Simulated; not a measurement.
# Br2ClHSi: a spread of methods and bases, part 2 of 2

Gaussian basis; the settings change from run to run.

## 7. PBE-QIDH/def2-TZVP

This run has multiplicity 3, atoms shaken by 0.15 Å, finite nuclei.

Contents of in.yaml:

```yaml
crystal:
  periodic: [false, false, false]
  atoms:
    - {symbol: Cl, position_ang: [0.186844, 0.548645, 2.138933]}
    - {symbol: Si, position_ang: [-0.029515, -0.258616, 0.042996]}
    - {symbol: Br, position_ang: [1.027410, 0.276458, -1.429726]}
    - {symbol: Br, position_ang: [-1.953755, 0.608850, -0.596956]}
    - {symbol: H, position_ang: [-0.077599, -1.651851, 0.181940]}
basis:
  gaussian: {orbitals: def2-TZVP, nuclear_model: gaussian}
magnetization: {spin_polarized: true, initial_magnetization: 2}
hamiltonian: {xc: {name: PBE-QIDH}}
```

On the command line:

```
$ dft run in.yaml --threads 4 --pin off --events-out ev --progress --plain --max-ram 10444MiB
```

The program printed:

```text
Functional definition: PBE-QIDH
  name "PBE-QIDH"
  cite "Brémond, Sancho-García, Pérez-Jiménez & Adamo, J. Chem. Phys. 141, 031101 (2014) doi:10.1063/1.4890314"
  cite "Perdew, Burke & Ernzerhof, Phys. Rev. Lett. 77, 3865 (1996) doi:10.1103/PhysRevLett.77.3865"
  parameter a = 3^(-1/3)
  parameter c = 1/3
  exchange = (1 - a)*pbe_x + a*exact_x
  correlation = (1 - c)*pbe_c + c*(mp2_os + mp2_ss)
1139 factors; integrals over basis functions are off by at most 1.0e-3 eV
mean field evaluation 1: about -160449.3299 eV, gradient 1.4e1 eV
mean field evaluation 2: about -160449.5848 eV, gradient 1.4e1 eV
mean field evaluation 4: about -160451.1167 eV, gradient 2.2e0 eV
mean field evaluation 8: about -160451.2150 eV, gradient 8.1e-1 eV
mean field evaluation 16: about -160451.2997 eV, gradient 2.7e-1 eV
mean field evaluation 32: about -160451.7521 eV, gradient 2.5e-4 eV
mean field evaluation 64: about -160451.6870 eV, gradient 1.3e0 eV
mean field -160451.75214822 eV, -5896.4931333434 hartree, gradient 1.6e-6 eV, S^2 2.012178; 5 other end points of the search recorded, 0 dependent functions left out
28 core orbitals not correlated: weight in the atoms' cores, before any rotation towards them, 1.000 or more for the frozen orbitals, at most 0.000 for the correlated occupied ones
reference -160451.75215986 eV, -5896.4931337709 hartree; 24, 22 occupied and 124, 126 virtual orbitals, 1139 factors
second order -25.35294813 eV of doubles, -0.00000000 eV of singles
Total energy: -160460.20314257 eV, -5896.8037016572 hartree
```

Wall time 33 s (4 threads of Arm Neoverse V1, shared host); peak memory 0.84 GiB.

⟨S²⟩ 2.012.

## 8. BLYP/def2-mTZVPP

Set apart from the defaults: multiplicity 3, density fitting with def2-universal-jkfit, D3(BJ) with three-body dispersion.

Contents of in.yaml:

```yaml
crystal:
  periodic: [false, false, false]
  atoms:
    - {symbol: Cl, position_ang: [0.456293, 0.622006, 1.858318]}
    - {symbol: Si, position_ang: [0.013629, -0.140732, 0.027450]}
    - {symbol: Br, position_ang: [1.553992, 0.464696, -1.417522]}
    - {symbol: Br, position_ang: [-1.954545, 0.589226, -0.621135]}
    - {symbol: H, position_ang: [-0.019368, -1.608797, 0.111589]}
basis:
  gaussian: {orbitals: def2-mTZVPP, fitting: {mean_field: def2-universal-jkfit}}
magnetization: {spin_polarized: true, initial_magnetization: 2}
hamiltonian: {xc: {name: BLYP}, dispersion: d3bjatm}
```

Same command.

The program printed:

```text
Functional definition: BLYP
  name "BLYP"
  cite "Becke, Phys. Rev. A 38, 3098 (1988) doi:10.1103/PhysRevA.38.3098"
  cite "Lee, Yang & Parr, Phys. Rev. B 37, 785 (1988) doi:10.1103/PhysRevB.37.785"
  parameter beta = 0.0042
  parameter a = 0.04918
  parameter b = 0.132
  parameter c = 0.2533
  parameter d = 0.349
  exchange = b88_x(beta = beta)
  correlation = lyp_c(a = a, b = b, c = c, d = d)
806 factors; integrals over basis functions are off by at most 3.3e-1 eV
mean field evaluation 1: about -160507.3439 eV, gradient 1.7e1 eV
mean field evaluation 2: about -160498.6550 eV, gradient 3.6e1 eV
mean field evaluation 4: about -160508.6907 eV, gradient 3.9e0 eV
mean field evaluation 8: about -160508.7860 eV, gradient 3.9e-1 eV
mean field evaluation 16: about -160508.7858 eV, gradient 3.0e-4 eV
mean field evaluation 32: about -160507.4599 eV, gradient 6.0e0 eV
mean field evaluation 64: about -160507.2488 eV, gradient 2.2e0 eV
mean field -160508.78576307 eV, -5898.5890800304 hartree, gradient 2.8e-6 eV, S^2 2.001914; 10 other end points of the search recorded, 0 dependent functions left out
reference -160508.78610287 eV, -5898.5890925176 hartree; 52, 50 occupied and 79, 81 virtual orbitals, 806 factors
Total energy: -160509.25177784 eV, -5898.6062057570 hartree
```

It took 9.5 s on 4 threads of Arm Neoverse V1, shared host; peak memory 0.39 GiB.

⟨S²⟩ 2.002.

## 9. PBE/cc-pVTZ

Set apart from the defaults: D3(BJ) dispersion, high accuracy.

Edit in.yaml of step 8 so:

```diff
@@ -9,4 +9,5 @@
 basis:
-  gaussian: {orbitals: def2-mTZVPP, fitting: {mean_field: def2-universal-jkfit}}
-magnetization: {spin_polarized: true, initial_magnetization: 2}
-hamiltonian: {xc: {name: BLYP}, dispersion: d3bjatm}
+  gaussian: {orbitals: cc-pVTZ}
+hamiltonian: {xc: {name: PBE}, dispersion: d3bj}
+accuracy: high
+output: {forces: true}
```

Launched as before.

The program printed:

```text
Functional definition: PBE
  name "PBE"
  cite "Perdew, Burke & Ernzerhof, Phys. Rev. Lett. 77, 3865 (1996) doi:10.1103/PhysRevLett.77.3865"
  parent pbe
  parameter kappa = 0.804
  parameter beta = 0.06672455060314922
  exchange = pbe_x(kappa = kappa, mu = beta*pi^2/3)
  correlation = pbe_c(beta = beta)
2620 factors; integrals over basis functions are off by at most 4.2e-9 eV
mean field evaluation 1: about -160485.5486 eV, gradient 1.8e1 eV
mean field evaluation 2: about -160485.5902 eV, gradient 1.6e1 eV
mean field evaluation 4: about -160486.2934 eV, gradient 1.7e0 eV
mean field evaluation 8: about -160486.2916 eV, gradient 1.1e-1 eV
mean field evaluation 16: about -160486.2916 eV, gradient 3.6e-5 eV
mean field -160486.29161499 eV, -5897.7624353353 hartree, gradient 2.0e-8 eV, S^2 0.000000; 0 other end points of the search recorded, 0 dependent functions left out
the calculation of the forces begins
reference -160486.29161787 eV, -5897.7624354413 hartree; 51, 51 occupied and 117, 117 virtual orbitals, 2620 factors
Total energy: -160486.48368048 eV, -5897.7694936119 hartree
Atom 0 at     0.456293     0.622006     1.858318 Å, force     0.118324     0.188260     0.491928 eV/Å
Atom 1 at     0.013629    -0.140732     0.027450 Å, force    -0.030170    -0.170139    -0.106405 eV/Å
Atom 2 at     1.553992     0.464696    -1.417522 Å, force     0.300341     0.103256    -0.278723 eV/Å
Atom 3 at    -1.954545     0.589226    -0.621135 Å, force    -0.383423     0.127505    -0.123482 eV/Å
Atom 4 at    -0.019368    -1.608797     0.111589 Å, force    -0.005072    -0.248882     0.016682 eV/Å
Dipole moment:    -0.006400    -0.134609    -0.007126 e Å
```

It took 10 s on 4 threads of Arm Neoverse V1, shared host; peak memory 0.6 GiB.

Largest force 0.540 eV/Å, dipole 0.65 D.

## 10. BLYP/pcseg-2

Set apart from the defaults: density fitting with cc-pVTZ-jkfit.

Edit in.yaml of step 9 so:

```diff
@@ -9,5 +9,3 @@
 basis:
-  gaussian: {orbitals: cc-pVTZ}
-hamiltonian: {xc: {name: PBE}, dispersion: d3bj}
-accuracy: high
-output: {forces: true}
+  gaussian: {orbitals: pcseg-2, fitting: {mean_field: cc-pVTZ-jkfit}}
+hamiltonian: {xc: {name: BLYP}}
```

Launched as before.

The program printed:

```text
Functional definition: BLYP
  name "BLYP"
  cite "Becke, Phys. Rev. A 38, 3098 (1988) doi:10.1103/PhysRevA.38.3098"
  cite "Lee, Yang & Parr, Phys. Rev. B 37, 785 (1988) doi:10.1103/PhysRevB.37.785"
  parameter beta = 0.0042
  parameter a = 0.04918
  parameter b = 0.132
  parameter c = 0.2533
  parameter d = 0.349
  exchange = b88_x(beta = beta)
  correlation = lyp_c(a = a, b = b, c = c, d = d)
686 factors; integrals over basis functions are off by at most 9.4e-1 eV
mean field evaluation 1: about -160517.3726 eV, gradient 2.1e1 eV
mean field evaluation 2: about -160517.2669 eV, gradient 2.1e1 eV
mean field evaluation 4: about -160518.3997 eV, gradient 2.1e0 eV
mean field evaluation 8: about -160518.4065 eV, gradient 1.8e-1 eV
mean field -160518.40657049 eV, -5898.9426381816 hartree, gradient 5.0e-5 eV, S^2 0.000000; 0 other end points of the search recorded, 0 dependent functions left out
reference -160518.40689981 eV, -5898.9426502838 hartree; 51, 51 occupied and 117, 117 virtual orbitals, 686 factors
Total energy: -160518.40689981 eV, -5898.9426502838 hartree
```

Wall time 1.4 s (4 threads of Arm Neoverse V1, shared host); peak memory 0.39 GiB.

## 11. All runs side by side

```
             level  charge  multiplicity  geometry  functions  energy (eV)   time
     wB97X-V/6-31G       0             1    shaken         86  -160469.807  2.8 s
      wB97X/STO-3G       1             2    shaken         55  -158745.806   53 s
        PBE/6-31G*       0             1   relaxed        110  -160465.785  1.7 s
 BHLYP/aug-cc-pVDZ       0             1    shaken        135  -160508.066   14 s
 BLYP/ANO-RCC-VTZP       0             1   relaxed        168  -162322.322    6 s
PBE-QIDH/def2-TZVP       0             3    shaken        176  -160460.203   33 s
  BLYP/def2-mTZVPP       0             3   relaxed        131  -160509.252  9.5 s
       PBE/cc-pVTZ       0             1   relaxed        168  -160486.484   10 s
      BLYP/pcseg-2       0             1   relaxed        168  -160518.407  1.4 s
```

## 12. Outcome

This closing draws on all 2 parts.

| quantity | value |
| --- | --- |
| runs | 9 |
| quickest | BLYP/pcseg-2, 1.4 s |
| slowest | wB97X/STO-3G, 53 s |
| spread of total energies, same state and geometry | 1856.5 eV |
| dipole, same state and geometry | 0.65 to 0.87 D |

wB97X/STO-3G took 36 times as long as BLYP/pcseg-2. The jobs differ in tasks and options as well as level. Total energies at one charge and spin differ by 1857 eV between levels, so only differences within one level mean anything. Some of these runs are scalar-relativistic and others not, which shifts the totals of all-electron atoms past neon by several eV an atom and more; core potentials, where a basis has them, take the core out of the total altogether. At the PBE0-D4/def2-TZVP geometry and in the same state, the sound runs without point charges leave forces up to 0.76 eV/Å (BLYP/ANO-RCC-VTZP), against 18.7 eV/Å where the atoms were moved. At that geometry and state the dipole changes by 34 % between the lowest and highest value.
